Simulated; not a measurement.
**AlGaN2: a line through an energy map**

How does the energy of AlGaN₂ (P3m1, No. 156; 4 atoms in the cell) vary with amplitude of mode 7 (562 cm⁻¹), at amplitude of mode 4 (181 cm⁻¹) = −0.291 Å?

Method: DFT PBEsol, scalar-relativistic, plane waves, PAW.

2 further runs of the same task are left out: 2 set aside as unsound or not needed.

## 1. Starting point

It takes space group P3m1 (No. 156, trigonal). Conventional cell: a = 3.147 Å, b = 3.147 Å, c = 5.096 Å, α = 90.00°, β = 90.00°, γ = 120.00°. Al (site symmetry 3m) is surrounded by 4 N at 1.90 to 1.91 Å. Ga (site symmetry 3m) is surrounded by 4 N at 1.93 to 1.96 Å. N (site symmetry 3m) has 3 Al at 1.91 Å and 1 Ga at 1.96 Å as nearest neighbours. N (site symmetry 3m) has 1 Al at 1.90 Å and 3 Ga at 1.93 Å as nearest neighbours.

Coordinates:

```
CELL_PARAMETERS angstrom
3.14661 0.00000 0.00000
-1.57330 2.72504 0.00000
0.00000 0.00000 5.09640
ATOMIC_POSITIONS crystal
Al 0.00000 0.00000 0.99953
Ga 0.66667 0.33333 0.49721
N 0.66667 0.33333 0.11254
N 0.00000 0.00000 0.62712
```

It goes back to an entry of the Materials Project, which need not be the stable form.

This cell was relaxed beforehand with the same method: volume 10.92 Å³/atom, gap on the mesh 2.82 eV.

## 2. What is varied

The energy is mapped over two normal modes frozen in (zone-centre modes of the cell shown).

First coordinate, amplitude of mode 4 (181 cm⁻¹), largest displacement: 7 values from −0.291 Å. Second coordinate, amplitude of mode 7 (562 cm⁻¹), largest displacement: 7 values from −0.126 Å.

Nothing else is relaxed (the cell and all other modes fixed). Energies count from the relaxed high-symmetry cell. Points are written as (first, second).

The modes come from a phonon run on the reference cell, made beforehand.

The patterns, per unit of each coordinate (Å):

```
atom      x1     y1     z1      x2     y2     z2
 Al1   1.000  0.000  0.000  -0.027  0.000  0.000
 Ga2  -0.506  0.000  0.000  -0.179  0.000  0.000
  N3   0.940  0.000  0.000  -0.056  0.000  0.000
  N4  -0.346  0.000  0.000   1.000  0.000  0.000
```

## 3. Grid point (−0.291 Å, −0.126 Å)

Contents of input.yaml:

```yaml
crystal:
  lattice:
    - [3.1466088224, 0.0, 0.0]
    - [-1.5733044112, 2.7250431759, 0.0]
    - [0.0, 0.0, 5.096396153]
  atoms:
    - { symbol: Al, position: [-0.09140075, 0.0, 0.999525953] }
    - { symbol: Ga, position: [0.7206591908, 0.3333333333, 0.4972083639] }
    - { symbol: "N", position: [0.5819814747, 0.3333333333, 0.1125411865] }
    - { symbol: "N", position: [-0.0080104539, 0.0, 0.6271245066] }
basis:
  ecutwfc: 520.0
kpoints:
  mp_grid: { grid: [9, 9, 6] }
hamiltonian:
  xc: pbesol
  pseudopotentials: { kind: paw, paw: { folder: soft_1 } }
scf:
  occupations: { method: gaussian, width: 0.05 }
output:
  forces: true
  stress: true
  eigenvalues: true
```

Started as:

```bash
> dft run input.yaml --threads 1 --pin off --max-ram 2048MiB --backend cpu --events-out ev --progress --plain --runs-dir out
```

Output, shortened:

```text
Warning: <dir> the record states the generating functional pbe (its physics header spells it `PBE`), which answers neither for hamiltonian.xc's functional nor for the pbesol family's — results may be inconsistent (PPs are generated against a specific XC)
[...]
Warning: RAYON_NUM_THREADS=1 ignored (pool sized by the plan → 1); use --threads N
[...]
Pseudopotentials: kind: paw
Pseudopotential: Al, paw, valence charge 3, recommended cutoff 420 eV (normal), <dir>
Pseudopotential: Ga, paw, valence charge 13, recommended cutoff 420 eV (normal), <dir>
Pseudopotential: N, paw, valence charge 5, recommended cutoff 420 eV (normal), <dir>
Functional definition: PBEsol
[...]
Crystal: 4 atoms, lattice volume = 43.700 Å³
Basis set: ecut = 520 eV, 1165 PW (Γ), exchange–correlation on 48×48×80 points (8 copies of the dense FFT grid, shifted against one another)
Bands: 17, of which v1, the nominal top of the filled ones, is band 13 counted from 1 (12 counted from 0)
Symmetry: 1 space group operations
Space group: P1 (ITA 1), of the structure as read, at distance tolerance 3.5e-5 Å
k-points: 244 of 486 (time reversal used)
[...]
SCF iter   1: F=—  HF=-5030.180310 eV  |F-HF|=—  |Δ(HF+E_count)|=         —  Δρ=1.18e-1  dr2=6.06e0  ethr=3.10e-3  ⟨swp⟩=5.0  Hψ=19613  notcnv=0
[...]
SCF iter   8: F=-5028.327501 eV  HF=-5028.327501 eV  |F-HF|=3.39e-9  |Δ(HF+E_count)|=   1.20e-7  Δρ=4.88e-6  dr2=8.50e-9  ethr=3.85e-10  ⟨swp⟩=5.0  Hψ=19701  notcnv=0
[...]
SCF converged after 8 iterations
Free energy (F): -5028.327501 eV
[...]
E sigma→0 (E₀):  -5028.327501 eV
Fermi energy:    9.957109 eV
[...]
--- Forces (eV/Å), atoms counted from 1 ---
  atom   1  Al     0.81392125    -0.15912872    -0.12135261
  atom   2  Ga    -3.23613294     1.00735962    -0.82833044
  atom   3  N      0.38929421     0.04509408     0.29273558
  atom   4  N      2.03290632    -0.89332667     0.65698958
[...]
--- Stress (GPa, compression-positive) ---
        2.127869      -5.917030       4.809822
       -5.916991       1.821209      -2.240134
        4.809827      -2.240172       0.400848
  P = ⅓ Tr σ = 1.4500 GPa (14.500 kbar)
--- Band table (eV; the first three rows and the last of 244) ---
  k-point 0: bands = ["-7.3506", "-5.9620", "-4.9020", "-4.8349", "-4.6388", "-4.6253", "-3.7749", "1.8256", "7.2382", "7.4617", "7.9562", "8.3898", "8.7810", "11.1332", "13.7327", "17.6661", "18.1679"]
[...]
```

Run time: 21 s. Hardware: 1 thread of AMD EPYC 7R43 (Zen 3), shared host; peak memory 0.58 GiB.

That is 461 meV from the zero.

## 4. The run at (−0.291 Å, −0.084 Å)

Contents of input.yaml:

```yaml
crystal:
  lattice:
    - [3.1466088224, 0.0, 0.0]
    - [-1.5733044112, 2.7250431759, 0.0]
    - [0.0, 0.0, 5.096396153]
  atoms:
    - { symbol: Al, position: [-0.0917606712, 0.0, 0.999525953] }
    - { symbol: Ga, position: [0.7182683716, 0.3333333333, 0.4972083639] }
    - { symbol: "N", position: [0.5812279258, 0.3333333333, 0.1125411865] }
    - { symbol: "N", position: [0.0053372491, 0.0, 0.6271245066] }
basis:
  ecutwfc: 520.0
kpoints:
  mp_grid: { grid: [9, 9, 6] }
hamiltonian:
  xc: pbesol
  pseudopotentials: { kind: paw, paw: { folder: soft_1 } }
scf:
  occupations: { method: gaussian, width: 0.05 }
output:
  forces: true
  stress: true
  eigenvalues: true
```

Started as:

```bash
> dft run input.yaml --threads 1 --pin off --max-ram 2048MiB --backend cpu --events-out ev --progress --plain --runs-dir out
```

Output, shortened:

```text
Warning: <dir> the record states the generating functional pbe (its physics header spells it `PBE`), which answers neither for hamiltonian.xc's functional nor for the pbesol family's — results may be inconsistent (PPs are generated against a specific XC)
[...]
Warning: RAYON_NUM_THREADS=1 ignored (pool sized by the plan → 1); use --threads N
[...]
[... 5 set-up lines as earlier in the session ...]
[...]
Crystal: 4 atoms, lattice volume = 43.700 Å³
Basis set: ecut = 520 eV, 1165 PW (Γ), exchange–correlation on 48×48×80 points (8 copies of the dense FFT grid, shifted against one another)
Bands: 17, of which v1, the nominal top of the filled ones, is band 13 counted from 1 (12 counted from 0)
[... 1 set-up line as earlier in the session ...]
[...]
SCF iter   1: F=—  HF=-5030.242616 eV  |F-HF|=—  |Δ(HF+E_count)|=         —  Δρ=1.18e-1  dr2=5.96e0  ethr=3.10e-3  ⟨swp⟩=5.0  Hψ=19573  notcnv=0
[...]
SCF iter   8: F=-5028.416025 eV  HF=-5028.416025 eV  |F-HF|=3.16e-9  |Δ(HF+E_count)|=   1.33e-7  Δρ=4.92e-6  dr2=8.49e-9  ethr=3.85e-10  ⟨swp⟩=5.0  Hψ=19889  notcnv=0
[...]
SCF converged after 8 iterations
Free energy (F): -5028.416025 eV
[...]
E sigma→0 (E₀):  -5028.416025 eV
Fermi energy:    9.921707 eV
[...]
--- Forces (eV/Å), atoms counted from 1 ---
  atom   1  Al     0.85435600    -0.15644003    -0.13829327
  atom   2  Ga    -2.53223845     0.60731979    -0.57676770
  atom   3  N      0.42717821     0.04966922     0.27217492
  atom   4  N      1.25069279    -0.50055002     0.44292613
[...]
--- Stress (GPa, compression-positive) ---
       -0.121878      -3.735817       3.548239
       -3.735776       1.038423      -1.228718
        3.548240      -1.228753      -0.141406
  P = ⅓ Tr σ = 0.2584 GPa (2.584 kbar)
--- Band table (eV; the first three rows and the last of 244) ---
  k-point 0: bands = ["-7.2952", "-5.9257", "-4.8707", "-4.8227", "-4.6094", "-4.5950", "-3.7762", "1.8334", "7.2913", "7.4432", "8.0077", "8.4057", "8.7332", "11.1103", "13.7675", "17.6046", "18.1833"]
[...]
```

It took 19 s on 1 thread of AMD EPYC 7R43 (Zen 3), shared host; peak memory 0.59 GiB.

On the map this point reads 372 meV.

## 5. Variant: occupations.method tetrahedron_uncorrected, ecutwfc left out, width left out

input.yaml, as its differences from that of step 4:

```diff
@@ -10,4 +10,2 @@
     - { symbol: "N", position: [0.0053372491, 0.0, 0.6271245066] }
-basis:
-  ecutwfc: 520.0
 kpoints:
@@ -18,6 +16,6 @@
 scf:
-  occupations: { method: gaussian, width: 0.05 }
+  occupations: { method: tetrahedron_uncorrected }
 output:
   forces: true
+  eigenvalues: true
   stress: true
-  eigenvalues: true
```

Started as:

```bash
> dft run input.yaml --threads 1 --pin off --max-ram 2048MiB --backend cpu --events-out ev --progress --plain --runs-dir out
```

Output, shortened:

```text
Warning: <dir> the record states the generating functional pbe (its physics header spells it `PBE`), which answers neither for hamiltonian.xc's functional nor for the pbesol family's — results may be inconsistent (PPs are generated against a specific XC)
[...]
Warning: RAYON_NUM_THREADS=1 ignored (pool sized by the plan → 1); use --threads N
[...]
[... 5 set-up lines as earlier in the session ...]
[...]
Crystal: 4 atoms, lattice volume = 43.700 Å³
Basis set: ecut = 420 eV, 845 PW (Γ), exchange–correlation on 48×48×72 points (8 copies of the dense FFT grid, shifted against one another)
Bands: 17, of which v1, the nominal top of the filled ones, is band 13 counted from 1 (12 counted from 0)
[... 1 set-up line as earlier in the session ...]
[...]
SCF iter   1: F=—  HF=-5030.234497 eV  |F-HF|=—  |Δ(HF+E_count)|=         —  Δρ=1.18e-1  dr2=5.95e0  ethr=3.10e-3  ⟨swp⟩=5.2  Hψ=20327  notcnv=0
[...]
SCF iter   9: F=-5028.409797 eV  HF=-5028.409797 eV  |F-HF|=2.18e-8  |Δ(HF+E_count)|=   2.66e-7  Δρ=1.18e-5  dr2=3.54e-8  ethr=3.85e-10  ⟨swp⟩=3.0  Hψ=17704  notcnv=0
[...]
SCF converged after 9 iterations
Free energy (F): -5028.409797 eV
[...]
E sigma→0 (E₀):  -5028.409797 eV
Fermi energy:    8.733687 eV
[...]
--- Forces (eV/Å), atoms counted from 1 ---
  atom   1  Al     0.85442453    -0.15647190    -0.13803640
  atom   2  Ga    -2.53199061     0.60697446    -0.57688620
  atom   3  N      0.42681040     0.04961523     0.27187106
  atom   4  N      1.25073518    -0.50012121     0.44309645
[...]
--- Stress (GPa, compression-positive) ---
       -0.123070      -3.735413       3.547579
       -3.735372       1.039277      -1.226979
        3.547581      -1.227015      -0.142061
  P = ⅓ Tr σ = 0.2580 GPa (2.580 kbar)
--- Band table (eV; the first three rows and the last of 244) ---
  k-point 0: bands = ["-7.2951", "-5.9247", "-4.8679", "-4.8199", "-4.6065", "-4.5921", "-3.7745", "1.8337", "7.2916", "7.4435", "8.0081", "8.4063", "8.7337", "11.1099", "13.7675", "17.6048", "18.1837"]
[...]
```

Run time: 19 s. Hardware: 1 thread of AMD EPYC 7R43 (Zen 3), shared host; peak memory 0.52 GiB.

```
    run     ending        energy change  pressure (GPa)  gap (eV)  force (eV/Å)  cycles  time
 step 4  converged                    0             0.3      2.38          2.67       8  19 s
variant  converged  +1.6 meV/atom (σ→0)             0.3      2.38          2.67       9  19 s
```

Changing the smearing and cutoff moves the energy by +1.6 meV/atom (σ→0 values). 

## 6. Grid point (−0.291 Å, −0.042 Å)

Contents of input.yaml:

```yaml
crystal:
  lattice:
    - [3.1466088224, 0.0, 0.0]
    - [-1.5733044112, 2.7250431759, 0.0]
    - [0.0, 0.0, 5.096396153]
  atoms:
    - { symbol: Al, position: [-0.0921205924, 0.0, 0.999525953] }
    - { symbol: Ga, position: [0.7158775524, 0.3333333333, 0.4972083639] }
    - { symbol: "N", position: [0.5804743769, 0.3333333333, 0.1125411865] }
    - { symbol: "N", position: [0.0186849521, 0.0, 0.6271245066] }
basis:
  ecutwfc: 520.0
kpoints:
  mp_grid: { grid: [9, 9, 6] }
hamiltonian:
  xc: pbesol
  pseudopotentials: { kind: paw, paw: { folder: soft_1 } }
scf:
  occupations: { method: gaussian, width: 0.05 }
output:
  forces: true
  stress: true
  eigenvalues: true
```

Started as:

```bash
> dft run input.yaml --threads 1 --pin off --max-ram 2048MiB --backend cpu --events-out ev --progress --plain --runs-dir out
```

Output, shortened:

```text
Warning: <dir> the record states the generating functional pbe (its physics header spells it `PBE`), which answers neither for hamiltonian.xc's functional nor for the pbesol family's — results may be inconsistent (PPs are generated against a specific XC)
[...]
Warning: RAYON_NUM_THREADS=1 ignored (pool sized by the plan → 1); use --threads N
[...]
[... 5 set-up lines as earlier in the session ...]
[...]
Crystal: 4 atoms, lattice volume = 43.700 Å³
Basis set: ecut = 520 eV, 1165 PW (Γ), exchange–correlation on 48×48×80 points (8 copies of the dense FFT grid, shifted against one another)
Bands: 17, of which v1, the nominal top of the filled ones, is band 13 counted from 1 (12 counted from 0)
[... 1 set-up line as earlier in the session ...]
[...]
SCF iter   1: F=—  HF=-5030.274203 eV  |F-HF|=—  |Δ(HF+E_count)|=         —  Δρ=1.17e-1  dr2=5.89e0  ethr=3.10e-3  ⟨swp⟩=5.0  Hψ=19617  notcnv=0
[...]
SCF iter   8: F=-5028.467439 eV  HF=-5028.467439 eV  |F-HF|=3.01e-9  |Δ(HF+E_count)|=   1.44e-7  Δρ=4.96e-6  dr2=8.49e-9  ethr=3.85e-10  ⟨swp⟩=5.0  Hψ=19930  notcnv=0
[...]
SCF converged after 8 iterations
Free energy (F): -5028.467439 eV
[...]
E sigma→0 (E₀):  -5028.467439 eV
Fermi energy:    9.883741 eV
[...]
--- Forces (eV/Å), atoms counted from 1 ---
  atom   1  Al     0.89594431    -0.15293397    -0.16346037
  atom   2  Ga    -1.87414028     0.33399376    -0.40571553
  atom   3  N      0.46504890     0.05813564     0.25280751
  atom   4  N      0.51313549    -0.23919580     0.31640807
[...]
--- Stress (GPa, compression-positive) ---
       -1.842947      -1.712571       2.397616
       -1.712529       0.538224      -0.504080
        2.397612      -0.504112      -0.522173
  P = ⅓ Tr σ = -0.6090 GPa (-6.090 kbar)
--- Band table (eV; the first three rows and the last of 244) ---
  k-point 0: bands = ["-7.2537", "-5.8978", "-4.8432", "-4.8164", "-4.5869", "-4.5698", "-3.7737", "1.8408", "7.3362", "7.4205", "8.0648", "8.4277", "8.6822", "11.0853", "13.8053", "17.5388", "18.2097"]
[...]
```

It took 21 s on 1 thread of AMD EPYC 7R43 (Zen 3), shared host; peak memory 0.58 GiB.

That is 321 meV from the zero.

(Part 1 of 2 ends here.)
